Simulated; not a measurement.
# Ti2AlC: vibrations against volume, part 2 of 3

The task, for Ti2AlC: derive Grüneisen parameters.

DFT LDA, scalar-relativistic, plane waves, PAW. The steps go on from the part before.

**3. Phonons at Γ at 0.98 V**

input.yaml

```yaml
crystal:
  lattice:
    - [2.9936547042, 0.0, 0.0]
    - [-1.4968273521, 2.592581024, 0.0]
    - [0.0, 0.0, 13.4247658305]
  atoms:
    - { symbol: Ti, position: [0.3333333333, 0.6666666667, 0.0843589197] }
    - { symbol: Ti, position: [0.6666666667, 0.3333333333, 0.5843589197] }
    - { symbol: Ti, position: [0.6666666667, 0.3333333333, 0.9156410803] }
    - { symbol: Ti, position: [0.3333333333, 0.6666666667, 0.4156410803] }
    - { symbol: Al, position: [0.3333333333, 0.6666666667, 0.75] }
    - { symbol: Al, position: [0.6666666667, 0.3333333333, 0.25] }
    - { symbol: C, position: [0.0, 0.0, 0.0] }
    - { symbol: C, position: [0.0, 0.0, 0.5] }
basis:
  ecutwfc: 420
kpoints:
  mp_grid: { grid: [12, 12, 4] }
hamiltonian:
  xc: lda
scf:
  occupations: { method: fermi_dirac, width: 0.15 }
output:
  eigenvalues: true
phonons:
  method: dfpt
  eigenvectors: true
```

Launch:

```console
dft run input.yaml --threads 2 --pin off --max-ram 6144MiB --backend cpu --events-out ev --progress --plain --runs-dir out
```

Output, shortened:

```text
Warning: RAYON_NUM_THREADS=2 ignored (pool sized by the plan → 2); use --threads N
band count auto-derived: 40 (N_el = 62.0; filled up to band 31; 39 by the electrons, moments and atoms)
[...]
Pseudopotentials: kind: paw
Pseudopotential: Ti, paw, valence charge 12, recommended cutoff 420 eV (normal), Ti.paw
Pseudopotential: Al, paw, valence charge 3, recommended cutoff 420 eV (normal), Al.paw
[...]
  ASR residual: 1.849e-3 → 0.000e0 eV/Å²; symmetrization residual: 7.598e-6 eV/Å²
  ASR residual per site (eV/Å²): 1.85e-3 1.85e-3 1.85e-3 1.85e-3 1.33e-5 1.33e-5 6.87e-6 6.87e-6
  Γ frequencies (cm⁻¹): 0.00 0.00 0.00 101.46 101.46 156.18 156.18 156.99 185.66 185.66 263.63 283.32 283.32 283.54 283.54 334.26 374.40 411.62 627.43 632.58 682.81 682.81 683.30 683.30
  non-analytic LO–TO correction: not included (Born effective charges unavailable; polar crystals: no LO–TO splitting at Γ)
```

Wall time 3 min (2 threads of Oxide Virtual Turin-like (Zen 5), shared host); peak memory 2.6 GiB.

The optical modes at Γ, the three translations left out (i: imaginary):

```csv
cm⁻¹,modes
101,2
156,2
157,1
186,2
264,1
283,2
284,2
334,1
374,1
412,1
627,1
633,1
683,2
683,2
```

**4. The cell at 1.02 of its volume**

input.yaml

```yaml
crystal:
  lattice:
    - [3.0329594946, 0.0, 0.0]
    - [-1.5164797473, 2.626619971, 0.0]
    - [0.0, 0.0, 13.6129110562]
  atoms:
    - { symbol: Ti, position: [0.3333333333, 0.6666666667, 0.0837077118] }
    - { symbol: Ti, position: [0.6666666667, 0.3333333333, 0.5837077118] }
    - { symbol: Ti, position: [0.6666666667, 0.3333333333, 0.9162922882] }
    - { symbol: Ti, position: [0.3333333333, 0.6666666667, 0.4162922882] }
    - { symbol: Al, position: [0.3333333333, 0.6666666667, 0.75] }
    - { symbol: Al, position: [0.6666666667, 0.3333333333, 0.25] }
    - { symbol: C, position: [0.0, 0.0, 0.0] }
    - { symbol: C, position: [0.0, 0.0, 0.5] }
basis:
  ecutwfc: 420
kpoints:
  mp_grid: { grid: [12, 12, 4] }
hamiltonian:
  xc: lda
scf:
  occupations: { method: fermi_dirac, width: 0.15 }
output:
  forces: true
  stress: true
  eigenvalues: true
relax:
  adjacent_minimum: "off"
  f_tol: 0.001
  max_steps: 60
  cell: { stress_tol: 0.01, fix: [volume] }
```

Launch:

```console
dft run input.yaml --threads 2 --pin off --max-ram 6144MiB --backend cpu --events-out ev --progress --plain --runs-dir out
```

Output:

```text
Warning: RAYON_NUM_THREADS=2 ignored (pool sized by the plan → 2); use --threads N
band count auto-derived: 40 (N_el = 62.0; filled up to band 31; 39 by the electrons, moments and atoms)
[... 8 set-up lines as earlier in the session ...]
Crystal: 8 atoms, lattice volume = 108.446 Å³
Basis set: ecut = 420 eV, 2085 PW (Γ)
Bands: 40, of which v1, the nominal top of the filled ones, is band 31 counted from 1 (30 counted from 0)
[... 1 set-up line as earlier in the session ...]
Space group: P63/mmc (ITA 194), of the structure as read, at distance tolerance 4.8e-5 Å
k-points: 57 of 576
[... 13 set-up lines as earlier in the session ...]
SCF iter   1: F=—  HF=-11319.218530 eV  |F-HF|=—  |Δ(HF+E_count)|=         —  Δρ=5.50e-3  dr2=1.86e-2  ethr=1.77e-3  ⟨swp⟩=5.7  Hψ=9252  notcnv=0
preconditioner: auto → Kerker (q_TF=auto, 2.486 Å⁻¹)  [metal: Δε(μ)=0.025 eV  Ē_g=5.549 eV  σ=0.150 eV  W_gap=0.04  n_scr=28 (ndim 8)  ℏωp=19.5 eV  f_vac=0.000  D(μ)=3.18/eV (n_scr^D=8)]
SCF iter   2: F=—  HF=-11319.214652 eV  |F-HF|=—  |Δ(HF+E_count)|=   3.88e-3  Δρ=3.01e-3  dr2=7.02e-3  ethr=2.99e-5  ⟨swp⟩=1.3  Hψ=2754  notcnv=0
SCF iter   3: F=—  HF=-11319.213063 eV  |F-HF|=—  |Δ(HF+E_count)|=   1.59e-3  Δρ=6.08e-4  dr2=5.77e-4  ethr=1.13e-5  ⟨swp⟩=2.4  Hψ=3026  notcnv=0
SCF iter   4: F=—  HF=-11319.212924 eV  |F-HF|=—  |Δ(HF+E_count)|=   1.39e-4  Δρ=1.99e-4  dr2=8.33e-5  ethr=9.30e-7  ⟨swp⟩=2.1  Hψ=3055  notcnv=0
SCF iter   5: F=—  HF=-11319.212901 eV  |F-HF|=—  |Δ(HF+E_count)|=   2.25e-5  Δρ=4.29e-5  dr2=3.37e-6  ethr=1.34e-7  ⟨swp⟩=2.0  Hψ=3016  notcnv=0
SCF iter   6: F=—  HF=-11319.212901 eV  |F-HF|=—  |Δ(HF+E_count)|=   5.18e-7  Δρ=8.88e-6  dr2=1.50e-7  ethr=5.44e-9  ⟨swp⟩=2.0  Hψ=2945  notcnv=0
SCF iter   7: F=-11319.212901 eV  HF=-11319.212901 eV  |F-HF|=5.54e-9  |Δ(HF+E_count)|=   3.25e-8  Δρ=2.05e-6  dr2=7.07e-9  ethr=1.61e-10  ⟨swp⟩=5.2  Hψ=7589  notcnv=0
SCF 1 converged in 7 iterations: F = -11319.212901 eV  dr2 = 7.07e-9
relax step   1: F+E_penalty+E_count = -11319.21290092 eV  Δ(F+E_penalty+E_count) = +0.000e0 eV  max|allowed force component| = 1.992e-1 eV/Å  Δτ_max = 0.0000 Å  P = -3.404 GPa  Ω = 108.446 Å³  fix = [volume]  reactions: volume -3.404 GPa  (7 SCF iters, dr2 threshold 1.00e-7 eV, accepted)
[... 2 set-up lines as earlier in the session ...]
iter 1 solved again at ethr=2.75e-5 eV; its pass at ethr=3.10e-3 eV (dr2=1.70e-2 eV) is discarded
SCF iter   1: F=—  HF=-11319.219040 eV  |F-HF|=—  |Δ(HF+E_count)|=         —  Δρ=1.91e-3  dr2=1.63e-2  ethr=2.75e-5  ⟨swp⟩=1.0  Hψ=8739  notcnv=0
preconditioner: auto → Kerker (q_TF=auto, 2.486 Å⁻¹)  [metal: Δε(μ)=0.032 eV  Ē_g=5.567 eV  σ=0.150 eV  W_gap=0.05  n_scr=28 (ndim 8)  ℏωp=19.5 eV  f_vac=0.000  D(μ)=3.15/eV (n_scr^D=8)]
SCF iter   2: F=—  HF=-11319.217281 eV  |F-HF|=—  |Δ(HF+E_count)|=   1.76e-3  Δρ=9.21e-4  dr2=5.67e-3  ethr=2.62e-5  ⟨swp⟩=1.0  Hψ=2280  notcnv=0
SCF iter   3: F=—  HF=-11319.216415 eV  |F-HF|=—  |Δ(HF+E_count)|=   8.67e-4  Δρ=2.43e-4  dr2=3.30e-4  ethr=9.14e-6  ⟨swp⟩=1.9  Hψ=2566  notcnv=0
SCF iter   4: F=—  HF=-11319.216353 eV  |F-HF|=—  |Δ(HF+E_count)|=   6.20e-5  Δρ=8.93e-5  dr2=1.66e-5  ethr=5.32e-7  ⟨swp⟩=2.0  Hψ=2931  notcnv=0
iter 5 did not close the SCF: its close was put off for the readings that it lacked (scf_convergence_deferred on its scf_iter line)
SCF iter   5: F=-11319.216349 eV  HF=-11319.216349 eV  |F-HF|=2.16e-7  |Δ(HF+E_count)|=   3.75e-6  Δρ=2.46e-5  dr2=5.10e-7  ethr=2.67e-8  ⟨swp⟩=2.0  Hψ=3220  notcnv=0
SCF iter   6: F=-11319.216349 eV  HF=-11319.216349 eV  |F-HF|=6.24e-9  |Δ(HF+E_count)|=   8.89e-8  Δρ=4.24e-6  dr2=1.92e-8  ethr=8.22e-10  ⟨swp⟩=3.6  Hψ=8382  notcnv=0
SCF 2 converged in 6 iterations: F = -11319.216349 eV  dr2 = 1.92e-8
relax step   2: F+E_penalty+E_count = -11319.21634902 eV  Δ(F+E_penalty+E_count) = -3.448e-3 eV  max|allowed force component| = 1.710e-2 eV/Å  Δτ_max = 0.0094 Å  P = -2.841 GPa  Ω = 108.446 Å³  energy of the carried Pulay correction = +3.501e-17 eV  fix = [volume]  reactions: volume -2.841 GPa  (6 SCF iters, dr2 threshold 8.00e-7 eV, accepted)
iter 1 solved again at ethr=2.49e-7 eV; its pass at ethr=3.10e-3 eV (dr2=1.54e-4 eV) is discarded
SCF iter   1: F=—  HF=-11319.216436 eV  |F-HF|=—  |Δ(HF+E_count)|=         —  Δρ=1.62e-4  dr2=1.48e-4  ethr=2.49e-7  ⟨swp⟩=2.0  Hψ=10438  notcnv=0
preconditioner: auto → Kerker (q_TF=auto, 2.486 Å⁻¹)  [metal: Δε(μ)=0.031 eV  Ē_g=5.560 eV  σ=0.150 eV  W_gap=0.05  n_scr=28 (ndim 8)  ℏωp=19.5 eV  f_vac=0.000  D(μ)=3.14/eV (n_scr^D=8)]
SCF iter   2: F=—  HF=-11319.216424 eV  |F-HF|=—  |Δ(HF+E_count)|=   1.21e-5  Δρ=8.83e-5  dr2=5.53e-5  ethr=2.39e-7  ⟨swp⟩=1.1  Hψ=2286  notcnv=0
SCF iter   3: F=—  HF=-11319.216412 eV  |F-HF|=—  |Δ(HF+E_count)|=   1.23e-5  Δρ=1.96e-5  dr2=3.21e-6  ethr=8.92e-8  ⟨swp⟩=1.8  Hψ=2621  notcnv=0
iter 4 did not close the SCF: its close was put off for the readings that it lacked (scf_convergence_deferred on its scf_iter line)
SCF iter   4: F=-11319.216411 eV  HF=-11319.216411 eV  |F-HF|=3.18e-8  |Δ(HF+E_count)|=   6.76e-7  Δρ=7.04e-6  dr2=5.16e-8  ethr=5.18e-9  ⟨swp⟩=1.9  Hψ=2748  notcnv=0
iter 5 did not close the SCF: its close was put off for the readings that it lacked (scf_convergence_deferred on its scf_iter line)
SCF iter   5: F=-11319.216411 eV  HF=-11319.216411 eV  |F-HF|=8.23e-9  |Δ(HF+E_count)|=   1.24e-8  Δρ=2.95e-6  dr2=9.72e-9  ethr=8.32e-11  ⟨swp⟩=3.0  Hψ=4416  notcnv=0
SCF iter   6: F=-11319.216411 eV  HF=-11319.216411 eV  |F-HF|=1.00e-10  |Δ(HF+E_count)|=   2.00e-9  Δρ=5.56e-7  dr2=3.27e-10  ethr=1.57e-11  ⟨swp⟩=2.3  Hψ=6604  notcnv=0
SCF 3 converged in 6 iterations: F = -11319.216411 eV  dr2 = 3.27e-10
relax step   3: F+E_penalty+E_count = -11319.21641124 eV  Δ(F+E_penalty+E_count) = -6.223e-5 eV  max|allowed force component| = 2.631e-4 eV/Å  Δτ_max = 0.0002 Å  P = -2.868 GPa  Ω = 108.446 Å³  energy of the carried Pulay correction = +3.501e-17 eV  fix = [volume]  reactions: volume -2.868 GPa  (6 SCF iters, dr2 threshold 1.05e-7 eV, accepted)
iter 1 solved again at ethr=6.56e-9 eV; its pass at ethr=3.10e-3 eV (dr2=4.07e-6 eV) is discarded
SCF iter   1: F=—  HF=-11319.216451 eV  |F-HF|=—  |Δ(HF+E_count)|=         —  Δρ=6.08e-5  dr2=4.02e-6  ethr=6.56e-9  ⟨swp⟩=2.4  Hψ=10519  notcnv=0
preconditioner: auto → Kerker (q_TF=auto, 2.486 Å⁻¹)  [metal: Δε(μ)=0.030 eV  Ē_g=5.559 eV  σ=0.150 eV  W_gap=0.05  n_scr=28 (ndim 8)  ℏωp=19.5 eV  f_vac=0.000  D(μ)=3.14/eV (n_scr^D=8)]
SCF iter   2: F=—  HF=-11319.216450 eV  |F-HF|=—  |Δ(HF+E_count)|=   9.01e-7  Δρ=2.81e-5  dr2=1.03e-6  ethr=6.49e-9  ⟨swp⟩=2.2  Hψ=2937  notcnv=0
SCF iter   3: F=—  HF=-11319.216450 eV  |F-HF|=—  |Δ(HF+E_count)|=   2.75e-7  Δρ=7.65e-6  dr2=1.74e-7  ethr=1.66e-9  ⟨swp⟩=2.5  Hψ=3126  notcnv=0
iter 4 did not close the SCF: its close was put off for the readings that it lacked (scf_convergence_deferred on its scf_iter line)
SCF iter   4: F=-11319.216450 eV  HF=-11319.216450 eV  |F-HF|=9.41e-9  |Δ(HF+E_count)|=   3.80e-8  Δρ=2.26e-6  dr2=1.14e-8  ethr=2.81e-10  ⟨swp⟩=2.0  Hψ=2949  notcnv=0
iter 5 did not close the SCF: its close was put off for the readings that it lacked (scf_convergence_deferred on its scf_iter line)
SCF iter   5: F=-11319.216450 eV  HF=-11319.216450 eV  |F-HF|=4.51e-10  |Δ(HF+E_count)|=   2.71e-9  Δρ=7.50e-7  dr2=6.50e-10  ethr=1.84e-11  ⟨swp⟩=2.3  Hψ=3560  notcnv=0
SCF iter   6: F=-11319.216450 eV  HF=-11319.216450 eV  |F-HF|=2.18e-11  |Δ(HF+E_count)|=  1.20e-10  Δρ=1.39e-7  dr2=3.26e-11  ethr=1.05e-12  ⟨swp⟩=1.0  Hψ=6518  notcnv=0
SCF 4 converged in 6 iterations: F = -11319.216450 eV  dr2 = 3.26e-11
relax step   4: F+E_penalty+E_count = -11319.21645011 eV  Δ(F+E_penalty+E_count) = -3.887e-5 eV  max|allowed force component| = 1.909e-4 eV/Å  Δτ_max = 0.0002 Å  P = -2.877 GPa  Ω = 108.446 Å³  energy of the carried Pulay correction = +2.800e-15 eV  fix = [volume]  reactions: volume -2.877 GPa  (6 SCF iters, dr2 threshold 4.23e-8 eV, accepted)
[... 1 set-up line as earlier in the session ...]
iter 1 solved again at ethr=2.72e-8 eV; its pass at ethr=3.10e-3 eV (dr2=1.69e-5 eV) is discarded
SCF iter   1: F=—  HF=-11319.216443 eV  |F-HF|=—  |Δ(HF+E_count)|=         —  Δρ=1.91e-6  dr2=4.73e-10  ethr=2.72e-8  ⟨swp⟩=3.3  Hψ=14550  notcnv=0
eigensolver tolerance schedule: the retry pair's looser diagonalisation over-reported the residual by 35676.29 of it (diagonalisation noise at 0.46 of the residual, at the tolerance the schedule requests for it); recorded, not acted on — ethr = c·dr2/N_el stays at c = 1.0e-1
SCF iter   2: F=—  HF=-11319.216441 eV  |F-HF|=—  |Δ(HF+E_count)|=   2.04e-6  Δρ=1.02e-6  dr2=1.34e-10  ethr=1.00e-12  ⟨swp⟩=3.4  Hψ=5194  notcnv=0
SCF iter   3: F=—  HF=-11319.216441 eV  |F-HF|=—  |Δ(HF+E_count)|=  2.55e-10  Δρ=1.23e-7  dr2=6.68e-12  ethr=1.00e-12  ⟨swp⟩=1.0  Hψ=2280  notcnv=0
iter 4 did not close the SCF: its close was put off for the readings that it lacked (scf_convergence_deferred on its scf_iter line)
SCF iter   4: F=-11319.216441 eV  HF=-11319.216441 eV  |F-HF|=0.00e0  |Δ(HF+E_count)|=    0.00e0  Δρ=3.27e-8  dr2=1.04e-12  ethr=1.00e-12  ⟨swp⟩=1.0  Hψ=2280  notcnv=0
iter 5 did not close the SCF: its close was put off for the readings that it lacked (scf_convergence_deferred on its scf_iter line)
SCF iter   5: F=-11319.216441 eV  HF=-11319.216441 eV  |F-HF|=0.00e0  |Δ(HF+E_count)|=    0.00e0  Δρ=1.71e-8  dr2=3.88e-13  ethr=1.00e-12  ⟨swp⟩=1.0  Hψ=2280  notcnv=0
iter 6 did not close the SCF: its close was put off for the readings that it lacked (scf_convergence_deferred on its scf_iter line)
SCF iter   6: F=-11319.216441 eV  HF=-11319.216441 eV  |F-HF|=3.64e-12  |Δ(HF+E_count)|=  3.64e-12  Δρ=6.07e-9  dr2=5.62e-14  ethr=1.00e-12  ⟨swp⟩=1.0  Hψ=2280  notcnv=0
iter 7 did not close the SCF: its close was put off for the readings that it lacked (scf_convergence_deferred on its scf_iter line)
SCF iter   7: F=-11319.216441 eV  HF=-11319.216441 eV  |F-HF|=3.64e-12  |Δ(HF+E_count)|=    0.00e0  Δρ=1.17e-9  dr2=1.50e-15  ethr=1.00e-12  ⟨swp⟩=1.0  Hψ=2280  notcnv=0
SCF iter   8: F=-11319.216441 eV  HF=-11319.216441 eV  |F-HF|=0.00e0  |Δ(HF+E_count)|=    0.00e0  Δρ=6.95e-10  dr2=5.59e-16  ethr=1.00e-12  ⟨swp⟩=2.1  Hψ=5558  notcnv=0
SCF 5 converged in 8 iterations: F = -11319.216441 eV  dr2 = 5.59e-16
relax step   5: F+E_penalty+E_count = -11319.21644087 eV  Δ(F+E_penalty+E_count) = +9.237e-6 eV  max|allowed force component| = 1.855e-4 eV/Å  Δτ_max = 0.0000 Å  P = -2.877 GPa  Ω = 108.446 Å³  fix = [volume]  reactions: volume -2.877 GPa  stress off target by 1.08e-3 GPa on what of the cell is left free  SCF on the basis re-selected at this cell (its energy is not comparable with the rows above)  (8 SCF iters)
basis re-selected at this cell: Δ(F+E_penalty+E_count) = +9.237e-6 eV, ΔP = -0.000 GPa vs the last step (what re-selecting the basis moved, of the pressure what is left beyond the Pulay correction that the steps carried, after the strain that the cell walked since its last selection, with what the two solves' SCF thresholds leave and, on support functions, any second-order correction that the steps lacked; it is no measure of the basis error at this ecutwfc). This SCF's stress stands 1.08e-3 GPa from its target on what of the cell is left free (relax.cell.stress_tol is 1.00e-2 GPa) and its largest allowed force component is 1.85e-4 eV/Å (relax.f_tol is 1.00e-3 eV/Å): within both
SCF converged after 8 iterations
Free energy (F): -11319.216441 eV
Harris-Foulkes:  -11319.216441 eV  (|F-HF|=0.00e0)
Internal energy: -11318.971897 eV  (E = F + TS)
E sigma→0 (E₀):  -11319.094169 eV
Entropy (-TS):   -0.244544 eV (-30.568 meV/atom)
Fermi energy:    11.561506 eV
--- Per-component energies (eV) ---
  E_band       = -617.106362
  E_kinetic    = 1321.502929
  E_local      = -5582.214176  (includes V_loc(G=0)·N_el)
  E_nonlocal   = 120.225134
  E_hartree    = 2450.512525
  E_xc         = -566.472277
  E_vxc        = -671.314726  (∫ρ·V_xc dr)
  E_paw        = -5063.874685  (= ΣΔE_a)
  E_vpaw       = -706.330986  (= ΣTr[D̂ρ^β])
  E_aug_tail   = 0.000413  (compensation charges beyond the density's cutoff)
  E_ewald      = -4000.192659
  E_core_change = 1.540899  (= ΣΔE_core)
  E_smearing   = -0.244544  (= −TS)
  E_closure    = -0.000000  (closes the sum)
  Σ components = -11319.216441   (vs F -11319.216441, Δ=0.00e0)
--- Forces (eV/Å), atoms counted from 1 ---
  atom   1  Ti     0.00000000     0.00000000    -0.00018549
  atom   2  Ti     0.00000000    -0.00000000    -0.00018549
  atom   3  Ti    -0.00000000    -0.00000000     0.00018549
  atom   4  Ti     0.00000000     0.00000000     0.00018549
  atom   5  Al     0.00000000     0.00000000    -0.00000000
  atom   6  Al    -0.00000000    -0.00000000     0.00000000
  atom   7  C     -0.00000000    -0.00000000     0.00000000
  atom   8  C     -0.00000000     0.00000000    -0.00000000
  max |Σ_I F_I| component: 3.59e-17 eV/Å
--- Stress (GPa, compression-positive) ---
       -2.877152       0.000000       0.000000
        0.000000      -2.877152       0.000000
        0.000000       0.000000      -2.875530
  P = ⅓ Tr σ = -2.8766 GPa (-28.766 kbar)
--- Band table (eV; the first three rows and the last of 57) ---
  k-point 0: bands = ["-44.3105", "-44.3105", "-44.2236", "-44.2235", "-21.1882", "-21.1857", "-20.7452", "-20.7424", "-20.6571", "-20.6571", "-20.6571", "-20.6571", "-20.5999", "-20.5999", "-20.5999", "-20.5999", "0.4795", "0.5712", "3.6180", "4.1158", "6.1678", "7.0585", "9.1849", "9.1849", "9.1882", "9.1882", "9.3577", "10.1814", "11.9818", "12.2642", "12.4484", "12.4484", "12.4676", "12.4676", "13.4339", "13.4339", "13.4793", "13.4793", "14.2798", "14.2798"]
  k-point 1: bands = ["-44.3105", "-44.3105", "-44.2235", "-44.2235", "-21.1879", "-21.1861", "-20.7447", "-20.7428", "-20.6571", "-20.6571", "-20.6571", "-20.6571", "-20.5999", "-20.5999", "-20.5999", "-20.5999", "0.4923", "0.5570", "3.6803", "4.0281", "6.2994", "6.9194", "9.1853", "9.1853", "9.1877", "9.1877", "9.4899", "10.0639", "12.0344", "12.2313", "12.4512", "12.4512", "12.4648", "12.4648", "13.4403", "13.4403", "13.4724", "13.4724", "14.2887", "14.2887"]
  k-point 2: bands = ["-44.3105", "-44.3105", "-44.2235", "-44.2235", "-21.1870", "-21.1870", "-20.7438", "-20.7438", "-20.6571", "-20.6571", "-20.6571", "-20.6571", "-20.5999", "-20.5999", "-20.5999", "-20.5999", "0.5239", "0.5239", "3.8422", "3.8422", "6.6059", "6.6059", "9.1865", "9.1865", "9.1865", "9.1865", "9.7837", "9.7837", "12.1422", "12.1422", "12.4579", "12.4579", "12.4579", "12.4579", "13.4560", "13.4560", "13.4560", "13.4560", "14.3098", "14.3098"]
  k-point 56: bands = ["-44.2030", "-44.2030", "-44.2030", "-44.2030", "-21.0313", "-21.0313", "-21.0308", "-21.0308", "-21.0237", "-21.0237", "-20.8378", "-20.8378", "-20.7510", "-20.7510", "-20.7504", "-20.7504", "2.1302", "2.1302", "7.7168", "7.7168", "7.7654", "7.7654", "8.8331", "8.8331", "9.3568", "9.3568", "10.0169", "10.0169", "10.3627", "10.3627", "10.8901", "10.8901", "11.9196", "11.9196", "13.3514", "13.3514", "14.0453", "14.0453", "14.4055", "14.4055"]
--- Relaxed structure (4 steps of the walk, 4 accepted, 1 SCFs on fresh bases) ---
  F+E_penalty+E_count = -11319.21644087 eV   max|allowed force component| = 1.855e-4 eV/Å   (the final SCF, on the basis selected at the relaxed cell)
  cell:  # Å, volume = 108.4463 Å³
    - [3.031862016900151, 0.0, 0.0]
    - [-1.5159310084500754, 2.6256695274046558, 0.0]
    - [0.0, 0.0, 13.622768081632616]
  atoms:
    - { symbol: Ti, position: [0.33333333333333337, 0.6666666666666667, 0.0830488820290306] }
    - { symbol: Ti, position: [0.6666666666666666, 0.33333333333333337, 0.5830488820290308] }
    - { symbol: Ti, position: [0.6666666666666666, 0.33333333333333337, 0.9169511179709697] }
    - { symbol: Ti, position: [0.33333333333333337, 0.6666666666666667, 0.41695111797096945] }
    - { symbol: Al, position: [0.33333333333333337, 0.6666666666666667, 0.7500000000000001] }
    - { symbol: Al, position: [0.6666666666666666, 0.33333333333333337, 0.25000000000000006] }
    - { symbol: C, position: [1.23544795050319e-35, -6.921815677008779e-35, -2.4889105460467085e-22] }
    - { symbol: C, position: [2.2557891789975573e-35, 4.105352746363824e-36, 0.5000000000000001] }
```

Run time: 26 s. Hardware: 2 threads of Oxide Virtual Turin-like (Zen 5), shared host; peak memory 0.57 GiB.

Step by step:

| step | E - E(step 1) (eV/cell) | largest force component (eV/Å) | pressure (GPa) | volume (Å³) |
| --- | --- | --- | --- | --- |
| 1 | 0.0000 | 0.1992 | -3.40 | 108.45 |
| 2 | -0.0034 | 0.0171 | -2.84 | 108.45 |
| 3 | -0.0035 | 0.0003 | -2.87 | 108.45 |
| 4 | -0.0035 | 0.0002 | -2.88 | 108.45 |
| 5 | -0.0035 | 0.0002 | -2.88 | 108.45 |

Step 1 is the start. Step 5 repeats the geometry before it on a plane-wave basis chosen anew for that cell, so its energy need not be comparable with the rows above.

|  | before | after | change |
| --- | --- | --- | --- |
| a (Å) | 3.033 | 3.032 | 0.0 % |
| b (Å) | 3.033 | 3.032 | 0.0 % |
| c (Å) | 13.613 | 13.623 | +0.1 % |
| volume (Å³/atom) | 13.56 | 13.56 | 0.0 % |
| shortest distance (Å) | 2.089 | 2.084 | -0.2 % |
| space group (0.01 Å) | P6_3/mmc | P6_3/mmc | same |

The run keeps the 24 symmetry operations of the start, so it could not have lowered the symmetry.

(Part 2 of 3 ends here.)
